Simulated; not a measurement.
# SnO: response to strain, part 2 of 2

SnO is deformed so: equal xx and yy strain of -2 %. What stress and forces result, by LAPW, PAW and all-electron datasets made for the crystal?

DFT LDA; a database cell (COD). «Crystal datasets» are all-electron PAW datasets made for this crystal. The steps go on from the part before.

## Step 5: Datasets made for this crystal

File input.yaml:

```yaml
crystal:
  lattice:
    - [3.72596, 0.0, 0.0]
    - [0.0, 3.72596, 0.0]
    - [0.0, 0.0, 4.836]
  atoms:
    - { symbol: Sn, position: [0.0, 0.5, 0.2385] }
    - { symbol: Sn, position: [0.5, 0.0, 0.7615] }
    - { symbol: O, position: [0.0, 0.0, 0.0] }
    - { symbol: O, position: [0.5, 0.5, 0.0] }
kpoints:
  mp_grid: { grid: [6, 6, 5] }
scf:
  occupations: { method: fermi_dirac, width: 0.02 }
hamiltonian:
  xc: lda
  pseudopotentials: { kind: all_electron, datasets: crystal }
output:
  forces: true
  stress: true
  eigenvalues: true
  efg: { contact_densities: true }
```

On the command line:

```
$ dft run input.yaml --threads 1 --pin off --max-ram 4096MiB --backend cpu --events-out ev --progress --plain --runs-dir out
```

Log:

```text
hamiltonian.pseudopotentials.datasets: crystal makes datasets for this crystal and solves the spheres of its atoms anew in each pass: cutoff 360.0 eV, the density's 1440.0 eV; for an error of 0.50 meV an atom under PBE, 2.0 meV for the cell; an energy difference from a run of another recipe may be off by several times the error for the cell, under r2SCAN by more, where some 0.1 meV an atom stays at smaller errors; O in spheres of 0.990 Å, 6 of its electrons in bands; Sn in spheres of 1.196 Å, 14 of its electrons in bands, 8 on its site; only band paths and densities of states list, in semicore columns, the levels of the semicore shells that are solved separately: 4s of Sn, 4p of Sn
Sn: output.efg is read without spin–orbit coupling, which moves field gradients at and beside such atoms by some per cent and up to a factor of two; PAW files take it under magnetization.noncollinear and magnetization.spin_orbit
Engine: dft
Pseudopotentials: kind: all_electron
Pseudopotential: Sn, paw, valence charge 22, recommended cutoff 360 eV (normal), Koelling and Harmon's equation, gaussian nucleus
Pseudopotential: O, paw, valence charge 6, recommended cutoff 360 eV (normal), Koelling and Harmon's equation, gaussian nucleus
Functional definition: SPW92
  exchange = slater_x
  correlation = pw_c
Crystal: 4 atoms, lattice volume = 67.137 Å³
Basis set: ecut = 360 eV, 1035 PW (Γ)
Bands: 24, of which v1, the nominal top of the filled ones, is band 20 counted from 1 (19 counted from 0)
Symmetry: 16 space group operations
Space group: P4/nmm (ITA 129), of the structure as read, at distance tolerance 4.1e-5 Å
k-points: 30 of 180
Non-local potential: Sn, projectors of the file, l = 0: 1, l = 1: 1, l = 2: 2
Non-local potential: O, projectors of the file, l = 0: 1, l = 1: 2
PAW form: soft (Blöchl's): semilocal exchange-correlation on the pseudo side does not see the compensation charge
PAW one-centre angular grid: Sn, 590 points (default); XC on its mesh's 1817 points in the sphere
PAW one-centre angular grid: O, 110 points (default); XC on its mesh's 1941 points in the sphere
Initial density: superposition of atomic densities (neutral atoms: chi_scale 0, normalization atom)
Initial wavefunctions: pseudopotential atomic-orbital guess
Functional: x = slater, c = lda
iter 1 solved again at ethr=3.13e-2 eV; its pass at ethr=1.00e-1 eV (dr2=1.25e1 eV) is discarded
SCF iter   1: F=—  HF=-339965.832318 eV  |F-HF|=—  |Δ(HF+E_count)|=         —  Δρ=1.32e-1  dr2=1.26e1  ethr=3.13e-2  ⟨swp⟩=2.0  Hψ=3357  notcnv=0
preconditioner: auto → Resta (q_TF=auto, 2.503 Å⁻¹)  ε∞=3.4  [insulator: Δε(μ)=0.880 eV  Ē_g=18.448 eV  σ=0.020 eV  W_gap=1.00  n_scr=18 (ndim 8)  ℏωp=28.7 eV  f_vac=0.000  D(μ)=0.00/eV (n_scr^D=0)  ε∞_Penn≈3.4]
iter 2 solved again at ethr=1.81e-3 eV; its pass at ethr=3.13e-2 eV (dr2=7.23e-1 eV) is discarded
SCF iter   2: F=—  HF=-339962.877417 eV  |F-HF|=—  |Δ(HF+E_count)|=    2.95e0  Δρ=5.02e-2  dr2=7.42e-1  ethr=1.81e-3  ⟨swp⟩=2.8  Hψ=3301  notcnv=0  defer=5
SCF iter   3: F=—  HF=-339962.640568 eV  |F-HF|=—  |Δ(HF+E_count)|=   2.37e-1  Δρ=1.87e-2  dr2=1.84e-1  ethr=1.81e-3  ⟨swp⟩=3.3  Hψ=1776  notcnv=0  defer=1
SCF iter   4: F=—  HF=-339962.580240 eV  |F-HF|=—  |Δ(HF+E_count)|=   6.03e-2  Δρ=4.80e-3  dr2=9.18e-3  ethr=4.61e-4  ⟨swp⟩=3.1  Hψ=1737  notcnv=0  defer=3
SCF iter   5: F=—  HF=-339962.582488 eV  |F-HF|=—  |Δ(HF+E_count)|=   2.25e-3  Δρ=1.23e-3  dr2=6.51e-4  ethr=2.30e-5  ⟨swp⟩=3.1  Hψ=1513  notcnv=0  defer=6
SCF iter   6: F=—  HF=-339962.582461 eV  |F-HF|=—  |Δ(HF+E_count)|=   2.70e-5  Δρ=3.74e-4  dr2=1.26e-4  ethr=1.63e-6  ⟨swp⟩=3.2  Hψ=1884  notcnv=0  defer=4
SCF iter   7: F=—  HF=-339962.582459 eV  |F-HF|=—  |Δ(HF+E_count)|=   1.85e-6  Δρ=1.57e-4  dr2=1.81e-5  ethr=3.14e-7  ⟨swp⟩=2.4  Hψ=1349  notcnv=0  defer=3
SCF iter   8: F=—  HF=-339962.582455 eV  |F-HF|=—  |Δ(HF+E_count)|=   3.61e-6  Δρ=2.72e-5  dr2=6.80e-7  ethr=4.51e-8  ⟨swp⟩=3.1  Hψ=1566  notcnv=0  defer=2
SCF iter   9: F=—  HF=-339962.582455 eV  |F-HF|=—  |Δ(HF+E_count)|=   3.64e-8  Δρ=1.95e-5  dr2=2.88e-7  ethr=1.70e-9  ⟨swp⟩=2.8  Hψ=1386  notcnv=0  defer=1
SCF iter  10: F=-339962.582455 eV  HF=-339962.582455 eV  |F-HF|=5.12e-9  |Δ(HF+E_count)|=   5.15e-8  Δρ=2.94e-6  dr2=7.62e-9  ethr=7.21e-10  ⟨swp⟩=3.0  Hψ=1424  notcnv=0  defer=1
SCF 1 converged in 10 iterations: F = -339962.582450 eV  dr2 = 7.62e-9
  Residual-converged pass: ⟨swp⟩=3.4  Hψ=1846  notcnv=0  max |occ|·‖R‖ = 6.6e-6 eV (tolerance 6.7e-6 eV)  dr2=6.96e-9  dr2_onsite=1.83e-9  max |Δocc| = 9.7e-11
SCF converged after 10 iterations
Free energy (F): -339962.582450 eV
Harris-Foulkes:  -339962.582450 eV  (|F-HF|=5.12e-9)
Internal energy: -339962.581841 eV  (E = F + TS)
E sigma→0 (E₀):  -339962.582146 eV
Entropy (-TS):   -0.000609 eV (-0.152 meV/atom)
Past the cutoff: the bands carry plane waves up to 1.75 times it, of which those up to 1.5 times it add -0.000213 eV an atom, each by itself; the spheres take 0.000450 eV an atom off the energy for waves past 1.75 times it
By the cutoff:   a pressure is off by up to 0.010 GPa (1.2 times the spheres' own share and the shells' term, over an atom's volume, and 0.004 GPa: a bound that held against runs at twice the plane waves)
Past the cutoffs: a stress includes 0.0030 GPa for waves and charges beyond them, in addition to the slope of what the spheres take
In the spheres:  the bands' charges fall short by 2.0e-6 e at most (sound up to 1e-3), those of shells solved beside the bands by 1.3e-7 e (sound up to 5e-4)
Fermi energy:    12.729174 eV
--- Per-component energies (eV) ---
  The terms above E_closure are by the made datasets' own strengths, without shells solved beside the bands.
--- Forces (eV/Å), atoms counted from 1 ---
  atom   1  Sn     0.00000000     0.00000000     0.26380255
  atom   2  Sn     0.00000000     0.00000000    -0.26380255
  atom   3  O      0.00000000     0.00000000    -0.00000000
  atom   4  O     -0.00000000     0.00000000     0.00000000
  max |Σ_I F_I| component: 4.16e-17 eV/Å
--- Stress (GPa, compression-positive) ---
        2.168076       0.000000       0.000000
        0.000000       2.168076       0.000000
        0.000000       0.000000      -0.100202
  P = ⅓ Tr σ = 1.4120 GPa (14.120 kbar)
  It holds what live shells' own plane waves past their cutoff add
--- PAW observables at the nuclei: V_zz in 10²¹ V/m², potentials from the cell's mean, atoms counted from 1 ---
  atom   1  Sn V_zz =   -18.092927   η = -0.0000   by run symmetry: allowed
            electrostatic potential = -8169.429478 V   contact ρ = 1231374.990811 e/Å³
  atom   2  Sn V_zz =   -18.092927   η = -0.0000   by run symmetry: allowed
            electrostatic potential = -8169.429478 V   contact ρ = 1231374.990811 e/Å³
  atom   3  O  V_zz =    +0.859200   η = 0.0000   by run symmetry: allowed
            electrostatic potential = -623.803594 V   contact ρ = 2127.310344 e/Å³
  atom   4  O  V_zz =    +0.859200   η = 0.0000   by run symmetry: allowed
            electrostatic potential = -623.803594 V   contact ρ = 2127.310344 e/Å³
--- Band table (eV; the first three rows and the last of 30) ---
  k-point 0: bands = ["-9.3296", "-8.8225", "-8.8206", "-8.8206", "-8.7505", "-8.7474", "-8.6897", "-8.6847", "-8.6660", "-8.6660", "-7.7749", "-4.6402", "4.5396", "5.7961", "6.0738", "6.0738", "8.9930", "9.3933", "9.3933", "12.8158", "15.0098", "16.8981", "17.4888"]
  k-point 1: bands = ["-9.3232", "-8.8292", "-8.8103", "-8.8103", "-8.7451", "-8.7425", "-8.6956", "-8.6896", "-8.6776", "-8.6776", "-7.7598", "-4.6403", "3.7571", "6.1126", "6.1126", "7.0105", "8.9720", "9.3875", "9.3875", "12.3872", "14.5342", "16.4921", "16.4921"]
  k-point 2: bands = ["-9.3124", "-8.8405", "-8.7883", "-8.7883", "-8.7316", "-8.7302", "-8.7111", "-8.7018", "-8.7018", "-8.7006", "-7.7350", "-4.6406", "3.1173", "6.1773", "6.1773", "8.8972", "8.9385", "9.3770", "9.3770", "10.9223", "14.4006", "15.7420", "15.7420"]
  k-point 29: bands = ["-9.2695", "-9.2695", "-8.7686", "-8.7686", "-8.7335", "-8.7335", "-8.7009", "-8.7009", "-8.6552", "-8.6552", "-5.6508", "-5.6508", "3.2349", "3.2349", "6.7426", "6.7426", "9.9840", "9.9840", "10.0873", "10.0873", "14.5673", "14.5673", "17.1807"]
```

It took 11 s on 1 thread of Arm Neoverse V2, shared host; peak memory 0.6 GiB.

This run gives: pressure 1.41 GPa; no gap; largest force 0.264 eV/Å; Vzz Sn1 -18.09 (η = 0.00), O3 0.86 (η = 0.00) (10²¹ V/m²).

## Step 6: Stress and forces compared

Stress (GPa, compression positive):

| method | xx | yy | zz | yz | xz | xy |
| --- | --- | --- | --- | --- | --- | --- |
| LAPW | 2.17 | 2.17 | -0.10 | 0.00 | 0.00 | 0.00 |
| PAW | 2.17 | 2.17 | -0.11 | 0.00 | 0.00 | 0.00 |
| crystal datasets | 2.17 | 2.17 | -0.10 | 0.00 | 0.00 | 0.00 |

Forces (eV/Å):

| atom | LAPW x | LAPW y | LAPW z | PAW x | PAW y | PAW z | crystal datasets x | crystal datasets y | crystal datasets z |
| --- | --- | --- | --- | --- | --- | --- | --- | --- | --- |
| Sn1 | 0.000 | 0.000 | 0.264 | 0.000 | 0.000 | 0.263 | 0.000 | 0.000 | 0.264 |
| Sn2 | 0.000 | 0.000 | -0.264 | 0.000 | 0.000 | -0.263 | 0.000 | 0.000 | -0.264 |
| O3 | 0.000 | 0.000 | 0.000 | 0.000 | 0.000 | 0.000 | 0.000 | 0.000 | 0.000 |
| O4 | 0.000 | 0.000 | 0.000 | 0.000 | 0.000 | 0.000 | 0.000 | 0.000 | 0.000 |

| method | pressure (GPa) | largest force (eV/Å) | Vzz Sn1 (10²¹ V/m²) | Vzz O3 (10²¹ V/m²) | SCF cycles, all passes |
| --- | --- | --- | --- | --- | --- |
| LAPW | 1.41 | 0.264 | – | – | 10 |
| PAW | 1.41 | 0.263 | -18.22 | 0.85 | 7 |
| crystal datasets | 1.41 | 0.264 | -18.09 | 0.86 | 10 |

## Step 7: Outcome

This closing draws on all 2 parts.

```
                                 quantity                                           value
                                 pressure  LAPW 1.41, PAW 1.41, crystal datasets 1.41 GPa
largest shear or deviatoric stress (LAPW)                                        1.51 GPa
```

The largest part of the stress beyond the pressure is 1.51 GPa in size, in the zz component; the atoms are carried along and not relaxed. No run of the undeformed cell stands beside it, so the pressure holds what the given cell had before the change. PAW: stress within 0.01 GPa of LAPW, forces within 1 meV/Å. Crystal datasets: stress within 0.01 GPa of LAPW, forces within 1 meV/Å.
